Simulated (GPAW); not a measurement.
The system is Si.

```xyz
4
Lattice="3.8313 0.0000 0.0000 -1.9157 3.3180 0.0000 0.0000 0.0000 6.3326" Properties=species:S:1:pos:R:3 pbc="T T T"
Si    1.9157    1.1060    5.9336
Si    0.0000    2.2120    2.7673
Si    1.9157    1.1060    3.5653
Si    0.0000    2.2120    0.3990
```

This isn't the form of Si at room conditions, which is diamond.

* Program: GPAW 26.7.0
* Task: single point
* Functional: PBE
* Potentials or basis: GPAW PAW data sets (gpaw-data 1.2.1)
* Cutoff: 600 eV
* Basis: pw
* k mesh: 8 × 8 × 4
* Occupations: fermi-dirac, width 0.05 eV
* Spin: no spin polarisation

On this cell: pressure 1.7 GPa; largest force 0.005 eV/Å; band gap on the k mesh 0.41 eV, indirect (least direct gap 1.03 eV).

The same run follows on a disturbed copy (atoms moved at random, drawn with an rms of 0.05 Å):

```
CELL_PARAMETERS angstrom
3.83132 0.00000 0.00000
-1.91566 3.31802 0.00000
0.00000 0.00000 6.33262
ATOMIC_POSITIONS crystal
Si 0.66241 0.33371 0.94032
Si 0.33469 0.65868 0.43431
Si 0.67437 0.34542 0.56219
Si 0.31425 0.64739 0.05883
```

Task: What does the disturbed cell give?

Result: The energy moves by +17.4 meV/atom; pressure 1.9 GPa; largest force 0.998 eV/Å; band gap on the k mesh 0.06 eV, indirect (least direct gap 0.78 eV).

Forces on the atoms (eV/Å):
```
Si  -0.284 -0.786 -0.545
Si  -0.235  0.734  0.004
Si   0.191 -0.775  0.133
Si   0.329  0.827  0.409
```

Stress tensor (GPa, compression positive):
```
4.62 0.13 0.53
0.13 0.18 0.02
0.53 0.02 0.97
```

A k mesh can miss the band edges.

Cost: of two timed runs behind this (PBE single point; inputs of 4 atoms), the shorter took 25 s of wall time and the longer 94 s, on one thread of Arm Neoverse V2. The hosts were shared with other jobs, which can slow a run.
